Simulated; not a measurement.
# TaO3: convergence and cost

Aim, for TaO3: sweep the k-point mesh on the displaced cell.

Method: DFT PBE, scalar-relativistic, plane waves, PAW.

1 further run of the same task is left out (it didn't finish).

## 1. The structure to begin with

It takes space group Pm-3m (No. 221, cubic). Conventional cell: a = 3.960 Å, b = 3.960 Å, c = 3.960 Å, α = 90.00°, β = 90.00°, γ = 90.00°. Ta (site symmetry m-3m) is surrounded by 6 O at 1.98 Å. O (site symmetry 4/mmm) is surrounded by 2 Ta at 1.98 Å.

Coordinates:

```
CELL_PARAMETERS angstrom
3.96034 0.00000 0.00000
0.00000 3.96034 0.00000
0.00000 0.00000 3.96034
ATOMIC_POSITIONS crystal
Ta 0.50000 0.50000 0.50000
O 0.00000 0.50000 0.50000
O 0.50000 0.50000 0.00000
O 0.50000 0.00000 0.50000
```

The structure comes from the Materials Project (structure only); it is used as listed.

## 2. The base input

File input.yaml:

```yaml
crystal:
  lattice:
    - [3.96034437, 0.0, 0.0]
    - [0.0, 3.96034437, 0.0]
    - [0.0, 0.0, 3.96034437]
  atoms:
    - { symbol: Ta, position: [0.5, 0.5, 0.5] }
    - { symbol: O, position: [0.0, 0.5, 0.5], spin: 0.36 }
    - { symbol: O, position: [0.5, 0.5, 0.0], spin: 0.36 }
    - { symbol: O, position: [0.5, 0.0, 0.5], spin: 0.36 }
basis:
  ecutwfc: 420
kpoints:
  mp_grid: { grid: [10, 10, 10] }
hamiltonian:
  xc: pbe
scf:
  occupations: { method: gaussian, width: 0.1 }
output:
  forces: true
  stress: true
  eigenvalues: true
  populations: true
magnetization:
  spin_polarized: true
```


The runs on the displaced cell use a copy made earlier, with the atoms moved and the axes strained (about 1 %) at random, so that forces and shear stress do not vanish.

## 3. K-point mesh on the displaced cell set to 1×1×1

File input.yaml:

```yaml
crystal:
  lattice:
    - [3.971288405, 0.010553101, 0.0287438312]
    - [0.010553101, 3.9693072977, 0.0224934556]
    - [0.0287438312, 0.0224934556, 3.903476283]
  atoms:
    - { symbol: Ta, position: [0.4800020641, 0.521815987, 0.5178601876], spin: -0.01 }
    - { symbol: O, position: [0.0202919277, 0.5066292686, 0.5077334202], spin: 0.05 }
    - { symbol: O, position: [0.4705671014, 0.5068511712, 0.0004060818], spin: 0.06 }
    - { symbol: O, position: [0.5120754067, 0.0278776242, 0.504973962], spin: 0.08 }
basis:
  ecutwfc: 420
kpoints:
  mp_grid: { grid: [1, 1, 1] }
hamiltonian:
  xc: pbe
scf:
  occupations: { method: gaussian, width: 0.1 }
output:
  forces: true
  stress: true
  eigenvalues: true
  populations: true
magnetization:
  spin_polarized: true
```

Launch:

```
$ dft run input.yaml --threads 1 --pin off --max-ram 2560MiB --backend cpu --events-out ev --progress --plain --runs-dir out
```

What it wrote:

```text
Warning: RAYON_NUM_THREADS=1 ignored (pool sized by the plan → 1); use --threads N
Engine: dft, x86_64-unknown-linux-gnu
Pseudopotentials: kind: paw
Pseudopotential: Ta, paw, valence charge 13, recommended cutoff 420 eV (normal), Ta.paw
Pseudopotential: O, paw, valence charge 6, recommended cutoff 420 eV (normal), O.paw
Functional definition: PBE
  parameter kappa = 0.804
  parameter beta = 0.06672455060314922
  exchange = pbe_x(kappa = kappa, mu = beta*pi^2/3)
  correlation = pbe_c(beta = beta)
Crystal: 4 atoms, lattice volume = 61.526 Å³
Basis set: ecut = 420 eV, 1215 PW (Γ), exchange–correlation on 54×54×54 points (8 copies of the dense FFT grid, shifted against one another)
Bands: 20, of which v1, the nominal top of the filled ones, is band 16 counted from 1 (15 counted from 0)
Symmetry: 1 space group operations
Space group: P1 (ITA 1), of the structure as read, at distance tolerance 3.9e-5 Å
Magnetic group: BNS 1.1 (UNI 1), of the structure as read, at distance tolerance 3.9e-5 Å
k-points: 1
Non-local potential: Ta, projectors of the file, l = 0: 3, l = 1: 2, l = 2: 2, l = 3: 1
Non-local potential: O, projectors of the file, l = 0: 2, l = 1: 2, l = 2: 1
PAW form: soft (Blöchl's): semilocal exchange-correlation on the pseudo side does not see the compensation charge
PAW one-centre angular grid: Ta, 590 points (default); XC on 64 Gauss nodes
PAW one-centre angular grid: O, 110 points (default); XC on 64 Gauss nodes
Initial density: superposition of atomic densities (chi_scale 0.1, normalization cell, long waves kept (reshape's long-wave potential 0.00 eV rms))
Starting moments: Σ|m| = 0.2 μB on 4 of 4 sites
Initial wavefunctions: pseudopotential atomic-orbital guess
Functional: x = pbe(κ = 0.804, μ = 0.2195149727645171), c = pbe(β = 0.06672455060314922)
SCF iter   1: F=—  HF=-11608.746466 eV  |F-HF|=—  |Δ(HF+E_count)|=         —  Δρ=6.33e-2 (↑6.33e-2 ↓5.55e-2)  dr2=4.06e0  dr2_m=8.75e-1  M=1.000 μB ∫|m|=1.767 μB  β_m=0.30  ethr=3.10e-3  ⟨swp⟩=4.0  Hψ=182  notcnv=0
Mixer restart at iter 1: flushing history
preconditioner: auto → Resta (q_TF=auto, 2.434 Å⁻¹)  ε∞=9.1  [insulator: Δε(μ)=0.161 eV  Ē_g=7.962 eV  σ=0.100 eV  W_gap=0.74  n_scr=18 (ndim 8)  ℏωp=22.7 eV  f_vac=0.129  D(μ)=6.75/eV (n_scr^D=80)  ε∞_Penn≈9.1]
spin=Collinear: Resta preconditioning applied to the charge; magnetization (m = ρ↑ − ρ↓) channel mixes plain (no charge-response kernel on spin).
SCF iter   2: F=—  HF=-11612.461362 eV  |F-HF|=—  |Δ(HF+E_count)|=    3.71e0  Δρ=4.70e-2 (↑4.70e-2 ↓3.73e-2)  dr2=2.15e0  dr2_m=4.31e-1  M=1.000 μB ∫|m|=1.711 μB  β_m=0.65  ethr=3.10e-3  ⟨swp⟩=3.0  Hψ=84  notcnv=0
SCF iter   3: F=—  HF=-11618.765476 eV  |F-HF|=—  |Δ(HF+E_count)|=    6.30e0  Δρ=1.90e-2 (↑1.31e-2 ↓1.90e-2)  dr2=4.41e-1  dr2_m=1.92e-2  M=1.000 μB ∫|m|=1.449 μB  β_m=0.82  ethr=3.10e-3  ⟨swp⟩=3.0  Hψ=78  notcnv=0
SCF iter   4: F=—  HF=-11618.941996 eV  |F-HF|=—  |Δ(HF+E_count)|=   1.77e-1  Δρ=9.42e-3 (↑6.02e-3 ↓9.42e-3)  dr2=1.47e-1  dr2_m=4.22e-3  M=1.000 μB ∫|m|=1.365 μB  β_m=0.89  ethr=1.42e-3  ⟨swp⟩=4.0  Hψ=92  notcnv=0
SCF iter   5: F=—  HF=-11618.972641 eV  |F-HF|=—  |Δ(HF+E_count)|=   3.06e-2  Δρ=3.91e-3 (↑2.95e-3 ↓3.91e-3)  dr2=1.19e-2  dr2_m=1.42e-3  M=1.000 μB ∫|m|=1.326 μB  β_m=0.90  ethr=4.76e-4  ⟨swp⟩=3.0  Hψ=80  notcnv=0
SCF iter   6: F=—  HF=-11618.976658 eV  |F-HF|=—  |Δ(HF+E_count)|=   4.02e-3  Δρ=1.27e-3 (↑7.04e-4 ↓1.27e-3)  dr2=1.32e-3  dr2_m=2.49e-4  M=1.000 μB ∫|m|=1.337 μB  β_m=0.95  ethr=3.83e-5  ⟨swp⟩=2.0  Hψ=63  notcnv=0
SCF iter   7: F=—  HF=-11618.976639 eV  |F-HF|=—  |Δ(HF+E_count)|=   1.89e-5  Δρ=7.01e-4 (↑3.05e-4 ↓7.01e-4)  dr2=2.96e-4  dr2_m=6.88e-5  M=1.000 μB ∫|m|=1.345 μB  β_m=0.98  ethr=4.25e-6  ⟨swp⟩=2.5  Hψ=64  notcnv=0
SCF iter   8: F=—  HF=-11618.976689 eV  |F-HF|=—  |Δ(HF+E_count)|=   5.02e-5  Δρ=4.18e-4 (↑2.12e-4 ↓4.18e-4)  dr2=8.17e-5  dr2_m=2.80e-5  M=1.000 μB ∫|m|=1.347 μB  β_m=0.99  ethr=9.56e-7  ⟨swp⟩=2.0  Hψ=63  notcnv=0
SCF iter   9: F=—  HF=-11618.976308 eV  |F-HF|=—  |Δ(HF+E_count)|=   3.81e-4  Δρ=2.06e-4 (↑1.23e-4 ↓2.06e-4)  dr2=2.59e-5  dr2_m=6.26e-6  M=1.000 μB ∫|m|=1.349 μB  β_m=0.99  ethr=2.64e-7  ⟨swp⟩=2.0  Hψ=69  notcnv=0
SCF iter  10: F=—  HF=-11618.976298 eV  |F-HF|=—  |Δ(HF+E_count)|=   1.02e-5  Δρ=1.74e-4 (↑4.09e-5 ↓1.74e-4)  dr2=1.81e-5  dr2_m=4.18e-6  M=1.000 μB ∫|m|=1.351 μB  β_m=1.00  ethr=8.35e-8  ⟨swp⟩=2.0  Hψ=72  notcnv=0
SCF iter  11: F=—  HF=-11618.976304 eV  |F-HF|=—  |Δ(HF+E_count)|=   5.86e-6  Δρ=8.32e-5 (↑1.95e-5 ↓8.32e-5)  dr2=3.53e-6  dr2_m=1.07e-6  M=1.000 μB ∫|m|=1.351 μB  β_m=1.00  ethr=5.85e-8  ⟨swp⟩=2.5  Hψ=61  notcnv=0
SCF iter  12: F=—  HF=-11618.976304 eV  |F-HF|=—  |Δ(HF+E_count)|=   2.86e-7  Δρ=4.00e-5 (↑1.33e-5 ↓4.00e-5)  dr2=1.17e-6  dr2_m=1.74e-7  M=1.000 μB ∫|m|=1.351 μB  β_m=0.99  ethr=1.14e-8  ⟨swp⟩=2.0  Hψ=62  notcnv=0
SCF iter  13: F=—  HF=-11618.976304 eV  |F-HF|=—  |Δ(HF+E_count)|=   3.54e-7  Δρ=2.04e-5 (↑1.01e-5 ↓2.04e-5)  dr2=2.69e-7  dr2_m=6.87e-8  M=1.000 μB ∫|m|=1.351 μB  β_m=1.00  ethr=3.77e-9  ⟨swp⟩=2.0  Hψ=60  notcnv=0
SCF iter  14: F=—  HF=-11618.976304 eV  |F-HF|=—  |Δ(HF+E_count)|=   2.84e-9  Δρ=6.39e-6 (↑2.29e-6 ↓6.39e-6)  dr2=4.24e-8  dr2_m=5.07e-9  M=1.000 μB ∫|m|=1.351 μB  β_m=1.00  ethr=8.66e-10  ⟨swp⟩=2.0  Hψ=62  notcnv=0
SCF iter  15: F=—  HF=-11618.976304 eV  |F-HF|=—  |Δ(HF+E_count)|=   1.64e-9  Δρ=1.39e-5 (↑1.88e-6 ↓1.39e-5)  dr2=1.54e-7  dr2_m=2.39e-8  M=1.000 μB ∫|m|=1.351 μB  β_m=1.00  ethr=1.37e-10  ⟨swp⟩=2.0  Hψ=61  notcnv=0
SCF iter  16: F=—  HF=-11618.976304 eV  |F-HF|=—  |Δ(HF+E_count)|=   7.57e-9  Δρ=6.70e-6 (↑9.96e-7 ↓6.70e-6)  dr2=3.93e-8  dr2_m=5.39e-9  M=1.000 μB ∫|m|=1.351 μB  β_m=1.00  ethr=1.37e-10  ⟨swp⟩=2.0  Hψ=117  notcnv=0
SCF iter  17: F=-11618.976304 eV  HF=-11618.976304 eV  |F-HF|=2.90e-9  |Δ(HF+E_count)|=   2.34e-9  Δρ=2.45e-6 (↑2.08e-7 ↓2.45e-6)  dr2=3.88e-9  dr2_m=8.39e-10  M=1.000 μB ∫|m|=1.351 μB  ethr=1.27e-10  ⟨swp⟩=3.0  Hψ=102  notcnv=0
SCF 1 converged in 17 iterations: F = -11618.976304 eV  dr2 = 3.88e-9
SCF converged after 17 iterations
Magnetization: 1.0000 μB (16.0000 up, 15.0000 down)
Absolute magnetization: 1.3553 μB (∫|ρ↑−ρ↓|, with the PAW one-centre terms)
Spin contamination: 0.0308 ħ² per cell (⟨S²⟩ above its minimum at these occupations)
Per-site moments (μB) at R_I (Å): [(-0.056536202461882616, 0.7540636697368485), (0.1631595423150215, 0.7540636697368485), (0.4236362589855713, 0.7770578886800716), (0.42678884648115323, 0.8106676152933047)]
Free energy (F): -11618.976304 eV
Harris-Foulkes:  -11618.976304 eV  (|F-HF|=2.90e-9)
Internal energy: -11618.967816 eV  (E = F + TS)
E sigma→0 (E₀):  -11618.972060 eV
Entropy (-TS):   -0.008488 eV (-2.122 meV/atom)
Fermi energy:    4.855040 eV
--- Per-component energies (eV) ---
  E_band       = -324.876770
  E_kinetic    = 907.113011
  E_local      = -2589.337294  (includes V_loc(G=0)·N_el)
  E_nonlocal   = 158.020274
  E_hartree    = 951.687108
  E_xc         = -435.598393
  E_vxc        = -480.365510  (∫ρ·V_xc dr)
  E_paw        = -8874.548262  (= ΣΔE_a)
  E_vpaw       = -223.689831  (= ΣTr[D̂ρ^β])
  E_aug_tail   = 0.008100  (compensation charges beyond the density's cutoff)
  E_ewald      = -1736.312360
  E_smearing   = -0.008488  (= −TS)
  E_closure    = 0.000000  (closes the sum)
  Σ components = -11618.976304   (vs F -11618.976304, Δ=0.00e0)
--- Forces (eV/Å), atoms counted from 1 ---
  atom   1  Ta   -18.54481327     5.30166474    13.14395055
  atom   2  O     11.12485646    -1.61561344    -3.21878559
  atom   3  O     -0.12761658    -2.96928147    -6.59485844
  atom   4  O      7.54820082    -0.71691444    -3.33010602
  max |Σ_I F_I| component: 6.27e-4 eV/Å
--- Stress (GPa, compression-positive) ---
       44.978866      -2.615911       4.408585
       -2.615911      36.271856       6.145111
        4.408582       6.145108      49.403404
  P = ⅓ Tr σ = 43.5514 GPa (435.514 kbar)
--- Band table (eV) ---
  k-point 0 ↑: bands = ["-64.4839", "-31.0764", "-30.9167", "-30.7269", "-12.8505", "-12.2880", "-11.6608", "1.8388", "2.3395", "2.6526", "3.4243", "3.8940", "3.9600", "4.2006", "4.2784", "4.4653", "6.3109", "6.7768", "7.0657", "10.6011"]
  k-point 0 ↓: bands = ["-64.5554", "-31.1608", "-31.0026", "-30.8493", "-12.1998", "-11.5560", "-11.3191", "2.6209", "2.8342", "2.9238", "4.1082", "4.4119", "4.4569", "4.6368", "4.7158", "4.9931", "6.2266", "6.7195", "7.0118", "10.6794"]
--- Löwdin populations: 4 sites ---
  site symbol       q [e]    m [muB]
     0     Ta     10.6017    -0.2057
     1      O      6.6856     0.2171
     2      O      6.7662     0.4676
     3      O      6.7178     0.5278
  spilling = 0.007378 (of n_electrons = 31.000000)
```

Run time: 2.3 s. Hardware: 1 thread of Intel Xeon Platinum 8259CL at 2.50GHz (Skylake/Cascade Lake), shared host; peak memory 0.32 GiB.

Result: -2904.7430 eV/atom at zero smearing, pressure 43.55 GPa, largest force 23.341 eV/Å and a gap of 0.28 eV on the mesh. Site moments in spheres: Ta -0.06, O +0.16, O +0.42, O +0.43 μB; cell moment 1.00 μB. The log warns that the state wasn't tested for a lower one.

## 4. K-point mesh on the displaced cell: 2×2×2

input.yaml: that of step 3 with these lines changed.

```diff
@@ -13,3 +13,3 @@
 kpoints:
-  mp_grid: { grid: [1, 1, 1] }
+  mp_grid: { grid: [2, 2, 2] }
 hamiltonian:
```

Launch:

```
$ dft run input.yaml --threads 1 --pin off --max-ram 2560MiB --backend cpu --events-out ev --progress --plain --runs-dir out
```

What it wrote:

```text
Warning: RAYON_NUM_THREADS=1 ignored (pool sized by the plan → 1); use --threads N
[... 9 set-up lines as earlier in the session ...]
Crystal: 4 atoms, lattice volume = 61.526 Å³
Basis set: ecut = 420 eV, 1215 PW (Γ), exchange–correlation on 54×54×54 points (8 copies of the dense FFT grid, shifted against one another)
Bands: 20, of which v1, the nominal top of the filled ones, is band 16 counted from 1 (15 counted from 0)
[... 2 set-up lines as earlier in the session ...]
Magnetic group: BNS 1.1 (UNI 1), of the structure as read, at distance tolerance 3.9e-5 Å
k-points: 8
[... 6 set-up lines as earlier in the session ...]
Starting moments: Σ|m| = 0.2 μB on 4 of 4 sites
[... 2 set-up lines as earlier in the session ...]
SCF iter   1: F=—  HF=-11629.226309 eV  |F-HF|=—  |Δ(HF+E_count)|=         —  Δρ=3.74e-2 (↑3.11e-2 ↓3.74e-2)  dr2=2.18e0  dr2_m=7.83e-2  M=0.500 μB ∫|m|=0.603 μB  β_m=0.30  ethr=3.10e-3  ⟨swp⟩=5.9  Hψ=1557  notcnv=0
Mixer restart at iter 1: flushing history
preconditioner: auto → Kerker (q_TF=auto, 2.434 Å⁻¹)  [metal: Δε(μ)=0.005 eV  Ē_g=11.168 eV  σ=0.100 eV  W_gap=0.03  n_scr=18 (ndim 8)  ℏωp=22.7 eV  f_vac=0.129  D(μ)=3.57/eV (n_scr^D=32)]
spin=Collinear: Kerker preconditioning applied to the charge; magnetization (m = ρ↑ − ρ↓) channel mixes plain (no charge-response kernel on spin).
SCF iter   2: F=—  HF=-11631.787684 eV  |F-HF|=—  |Δ(HF+E_count)|=    2.56e0  Δρ=2.57e-2 (↑2.38e-2 ↓2.57e-2)  dr2=1.16e0  dr2_m=4.14e-2  M=0.500 μB ∫|m|=0.605 μB  β_m=0.65  ethr=3.10e-3  ⟨swp⟩=1.9  Hψ=505  notcnv=0
SCF iter   3: F=—  HF=-11635.330555 eV  |F-HF|=—  |Δ(HF+E_count)|=    3.54e0  Δρ=7.27e-3 (↑7.27e-3 ↓7.07e-3)  dr2=1.12e-1  dr2_m=4.47e-4  M=0.500 μB ∫|m|=0.622 μB  β_m=0.79  ethr=3.10e-3  ⟨swp⟩=2.0  Hψ=572  notcnv=0
SCF iter   4: F=—  HF=-11635.395286 eV  |F-HF|=—  |Δ(HF+E_count)|=   6.47e-2  Δρ=2.89e-3 (↑2.89e-3 ↓2.80e-3)  dr2=2.91e-2  dr2_m=2.42e-5  M=0.500 μB ∫|m|=0.625 μB  β_m=0.89  ethr=3.62e-4  ⟨swp⟩=2.1  Hψ=518  notcnv=0
SCF iter   5: F=—  HF=-11635.405459 eV  |F-HF|=—  |Δ(HF+E_count)|=   1.02e-2  Δρ=1.14e-3 (↑1.14e-3 ↓1.07e-3)  dr2=4.18e-3  dr2_m=1.10e-5  M=0.500 μB ∫|m|=0.627 μB  β_m=0.95  ethr=9.39e-5  ⟨swp⟩=2.0  Hψ=561  notcnv=0
SCF iter   6: F=—  HF=-11635.412023 eV  |F-HF|=—  |Δ(HF+E_count)|=   6.56e-3  Δρ=4.07e-4 (↑4.00e-4 ↓4.07e-4)  dr2=8.85e-4  dr2_m=8.03e-7  M=0.500 μB ∫|m|=0.627 μB  β_m=0.97  ethr=1.35e-5  ⟨swp⟩=2.0  Hψ=467  notcnv=0
SCF iter   7: F=—  HF=-11635.413446 eV  |F-HF|=—  |Δ(HF+E_count)|=   1.42e-3  Δρ=1.70e-4 (↑1.70e-4 ↓1.55e-4)  dr2=4.28e-5  dr2_m=3.63e-6  M=0.500 μB ∫|m|=0.627 μB  β_m=0.99  ethr=2.86e-6  ⟨swp⟩=2.1  Hψ=506  notcnv=0
SCF iter   8: F=—  HF=-11635.413360 eV  |F-HF|=—  |Δ(HF+E_count)|=   8.54e-5  Δρ=1.01e-4 (↑1.01e-4 ↓4.88e-5)  dr2=9.61e-6  dr2_m=1.00e-6  M=0.500 μB ∫|m|=0.626 μB  β_m=0.99  ethr=1.38e-7  ⟨swp⟩=2.0  Hψ=560  notcnv=0
SCF iter   9: F=—  HF=-11635.413363 eV  |F-HF|=—  |Δ(HF+E_count)|=   2.61e-6  Δρ=3.29e-5 (↑3.00e-5 ↓3.29e-5)  dr2=1.44e-6  dr2_m=2.40e-8  M=0.500 μB ∫|m|=0.626 μB  β_m=0.95  ethr=3.10e-8  ⟨swp⟩=2.0  Hψ=500  notcnv=0
SCF iter  10: F=—  HF=-11635.413364 eV  |F-HF|=—  |Δ(HF+E_count)|=   5.85e-7  Δρ=1.77e-5 (↑1.77e-5 ↓5.83e-6)  dr2=1.45e-7  dr2_m=4.66e-8  M=0.500 μB ∫|m|=0.626 μB  β_m=0.98  ethr=4.63e-9  ⟨swp⟩=2.0  Hψ=483  notcnv=0
SCF iter  11: F=—  HF=-11635.413364 eV  |F-HF|=—  |Δ(HF+E_count)|=   1.54e-7  Δρ=9.00e-6 (↑9.00e-6 ↓2.93e-6)  dr2=5.13e-8  dr2_m=1.20e-8  M=0.500 μB ∫|m|=0.626 μB  β_m=0.99  ethr=4.66e-10  ⟨swp⟩=2.1  Hψ=487  notcnv=0
SCF iter  12: F=—  HF=-11635.413364 eV  |F-HF|=—  |Δ(HF+E_count)|=   2.06e-8  Δρ=2.47e-6 (↑2.47e-6 ↓1.75e-6)  dr2=7.80e-9  dr2_m=4.03e-10  M=0.500 μB ∫|m|=0.626 μB  β_m=0.99  ethr=1.65e-10  ⟨swp⟩=2.0  Hψ=495  notcnv=0
SCF iter  13: F=—  HF=-11635.413364 eV  |F-HF|=—  |Δ(HF+E_count)|=   6.97e-9  Δρ=4.01e-6 (↑4.01e-6 ↓7.63e-7)  dr2=1.05e-8  dr2_m=1.95e-9  M=0.500 μB ∫|m|=0.626 μB  β_m=0.99  ethr=2.52e-11  ⟨swp⟩=1.6  Hψ=907  notcnv=0
SCF iter  14: F=-11635.413364 eV  HF=-11635.413364 eV  |F-HF|=1.54e-9  |Δ(HF+E_count)|=  2.67e-10  Δρ=1.74e-6 (↑1.74e-6 ↓3.39e-7)  dr2=2.12e-9  dr2_m=3.54e-10  M=0.500 μB ∫|m|=0.626 μB  ethr=2.52e-11  ⟨swp⟩=3.0  Hψ=688  notcnv=0
SCF 1 converged in 14 iterations: F = -11635.413364 eV  dr2 = 2.12e-9
SCF converged after 14 iterations
Magnetization: 0.5000 μB (15.7500 up, 15.2500 down)
Absolute magnetization: 0.6264 μB (∫|ρ↑−ρ↓|, with the PAW one-centre terms)
Spin contamination: 0.0022 ħ² per cell (⟨S²⟩ above its minimum at these occupations)
Per-site moments (μB) at R_I (Å): [(-0.01893999000594853, 0.7540636697368485), (0.17644657246752185, 0.7540636697368485), (0.14073234322690895, 0.7770578886800716), (0.1781583890055747, 0.8106676152933047)]
Free energy (F): -11635.413364 eV
Harris-Foulkes:  -11635.413364 eV  (|F-HF|=1.54e-9)
Internal energy: -11635.394985 eV  (E = F + TS)
E sigma→0 (E₀):  -11635.404174 eV
Entropy (-TS):   -0.018379 eV (-4.595 meV/atom)
Fermi energy:    4.255315 eV
--- Per-component energies (eV) ---
  E_band       = -346.011664
  E_kinetic    = 883.879942
  E_local      = -2582.635368  (includes V_loc(G=0)·N_el)
  E_nonlocal   = 159.185563
  E_hartree    = 947.331081
  E_xc         = -435.853127
  E_vxc        = -480.944307  (∫ρ·V_xc dr)
  E_paw        = -8870.998228  (= ΣΔE_a)
  E_vpaw       = -220.167248  (= ΣTr[D̂ρ^β])
  E_aug_tail   = 0.007511  (compensation charges beyond the density's cutoff)
  E_ewald      = -1736.312360
  E_smearing   = -0.018379  (= −TS)
  E_closure    = 0.000000  (closes the sum)
  Σ components = -11635.413364   (vs F -11635.413364, Δ=0.00e0)
--- Forces (eV/Å), atoms counted from 1 ---
  atom   1  Ta     0.02812526     0.99286058     0.47030883
  atom   2  O     -1.57780288    -0.00952588    -0.45495065
  atom   3  O      0.56028716    -0.17348173     0.43777764
  atom   4  O      0.98939893    -0.80988512    -0.45314418
  max |Σ_I F_I| component: 3.22e-5 eV/Å
--- Stress (GPa, compression-positive) ---
        7.107605      -0.481309       0.171666
       -0.481309      -2.041572      -0.151305
        0.171666      -0.151305       9.807950
  P = ⅓ Tr σ = 4.9580 GPa (49.580 kbar)
--- Band table (eV; the first three rows and the last of 16) ---
  k-point 0 ↑: bands = ["-62.9775", "-29.5975", "-29.5640", "-29.4898", "-13.3633", "-12.7382", "-12.6113", "1.8075", "1.8468", "1.8883", "3.0226", "3.1300", "3.2504", "3.2919", "3.4061", "3.5843", "7.2442", "7.4653", "7.6598", "10.9250"]
  k-point 1 ↑: bands = ["-62.9769", "-29.6802", "-29.5928", "-29.4854", "-13.0434", "-12.5956", "-11.6887", "-1.3154", "1.2926", "1.5441", "2.2503", "2.2885", "2.3963", "3.1020", "3.2127", "3.4089", "7.7101", "9.8494", "9.9013", "11.6388"]
  k-point 2 ↑: bands = ["-62.9770", "-29.5962", "-29.5829", "-29.5594", "-13.1685", "-12.6988", "-11.6765", "-1.0233", "1.5692", "1.7286", "2.2437", "2.2532", "2.4224", "3.0133", "3.3470", "3.4168", "7.4882", "9.6048", "9.7372", "11.7550"]
  k-point 7 ↓: bands = ["-62.9996", "-29.7109", "-29.6986", "-29.6049", "-11.4037", "-11.3526", "-11.3133", "-1.2327", "-0.9008", "-0.8455", "0.1291", "0.2165", "0.4042", "4.5960", "4.6254", "4.6589", "11.1692", "11.2952", "11.3785", "13.8164"]
--- Löwdin populations: 4 sites ---
  site symbol       q [e]    m [muB]
     0     Ta     11.1468    -0.0707
     1      O      6.5582     0.2096
     2      O      6.5808     0.1628
     3      O      6.5890     0.2039
  spilling = 0.004039 (of n_electrons = 31.000000)
```

Wall time 3.3 s (1 thread of Intel Xeon Platinum 8259CL at 2.50GHz (Skylake/Cascade Lake), shared host); peak memory 0.36 GiB.

Result: -2908.8510 eV/atom at zero smearing, pressure 4.96 GPa, largest force 1.642 eV/Å and no gap on the mesh. Site moments in spheres: O +0.18 (×2), O +0.14 μB; cell moment 0.50 μB.

(Continued in part 2 of 2.)
